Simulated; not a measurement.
# Mg2Cd3Te5: properties of a relaxed candidate, part 2 of 4

This session takes a relaxed cell of Mg2Cd3Te5 and sets out to compute bands, density of states and charges, tighten the relaxation and test it by its phonons.

DFT PBE, scalar-relativistic, plane waves, PAW. Earlier steps stand in the parts before.

## 3. Variant: ecutrho_ratio 6, mp_grid.grid [9, 9, 9], dr2_threshold 1.0e-06

Input file input.yaml:

```yaml
crystal:
  lattice:
    - [2.3271151653, 1.3435605671, 18.9387880647]
    - [-2.3271151653, 1.3435605671, 18.9387880647]
    - [0.0, -2.6871211342, 18.9387880647]
  atoms:
    - { symbol: Mg, position: [0.9998716319, 0.9998716319, 0.9998716319] }
    - { symbol: Mg, position: [0.7994512108, 0.7994512108, 0.7994512108] }
    - { symbol: Cd, position: [0.6005294558, 0.6005294558, 0.6005294558] }
    - { symbol: Cd, position: [0.199677875, 0.199677875, 0.199677875] }
    - { symbol: Cd, position: [0.4001820567, 0.4001820567, 0.4001820567] }
    - { symbol: Te, position: [0.6510105562, 0.6510105562, 0.6510105562] }
    - { symbol: Te, position: [0.2500288115, 0.2500288115, 0.2500288115] }
    - { symbol: Te, position: [0.8491172222, 0.8491172222, 0.8491172222] }
    - { symbol: Te, position: [0.4506020455, 0.4506020455, 0.4506020455] }
    - { symbol: Te, position: [0.0495291343, 0.0495291343, 0.0495291343] }
basis:
  ecutwfc: 420
  ecutrho_ratio: 6
kpoints:
  mp_grid: { grid: [9, 9, 9] }
hamiltonian:
  xc: pbe
scf:
  occupations: { method: gaussian, width: 0.02 }
  convergence: { dr2_threshold: 1.0e-06 }
output:
  forces: true
  eigenvalues: true
  stress: true
```

On the command line:

```
$ dft run input.yaml --threads 4 --pin off --max-ram 8192MiB --backend cpu --events-out ev --progress --plain --runs-dir out
```

The log of the run (excerpt; [...] marks lines left out):

```text
Warning: scf.convergence.dr2_threshold = 1e-6 eV is looser than this run's default, which is 1e-7 eV or tighter. The error in the forces grows as the threshold's square root, so leave the key out unless less accurate forces are enough
Warning: output.stress: scf.convergence.dr2_threshold = 1e-6 eV is looser than the 1e-9 eV advised for a printed stress (1e-10 eV for each atom of the cell: 10). What an SCF threshold leaves in a stress goes as its square root, and in the free energy as the threshold itself, and one [...]
Warning: RAYON_NUM_THREADS=4 ignored (pool sized by the plan → 4); use --threads N
[...]
Pseudopotentials: kind: paw
[...]
Fermi energy:    6.262189 eV
[...]
--- Forces (eV/Å), atoms counted from 1 ---
  atom   1  Mg     0.00000000     0.00000000    -0.00051844
  atom   2  Mg     0.00000000     0.00000000    -0.00131151
  atom   3  Cd     0.00000000     0.00000000    -0.00055895
  atom   4  Cd     0.00000000     0.00000000    -0.00105589
  atom   5  Cd     0.00000000     0.00000000    -0.00109260
  atom   6  Te     0.00000000     0.00000000     0.00013964
  atom   7  Te     0.00000000    -0.00000000     0.00130910
  atom   8  Te     0.00000000    -0.00000000     0.00074260
[...]
--- Stress (GPa, compression-positive) ---
       -0.015052       0.000000       0.000000
        0.000000      -0.015052      -0.000000
        0.000000      -0.000000       0.008613
  P = ⅓ Tr σ = -0.0072 GPa (-0.072 kbar)
--- Band table (eV; the first three rows and the last of 85) ---
[...]
```

Run time: 56 s. Hardware: 4 threads of Intel Xeon Platinum 8259CL at 2.50GHz (Skylake/Cascade Lake), shared host; peak memory 2.4 GiB.

```csv
run,ending,energy change,pressure (GPa),gap (eV),force (eV/Å),cycles,time
step 2,converged,0,0.0,1.07,0.00,8,3.4 min
variant,converged,-0.9 meV/atom,0.0,1.07,0.00,7,56 s
```

Changing the numerical grids, k-point mesh and convergence setting moves the energy by -0.9 meV/atom.

(Continued in part 3 of 4.)
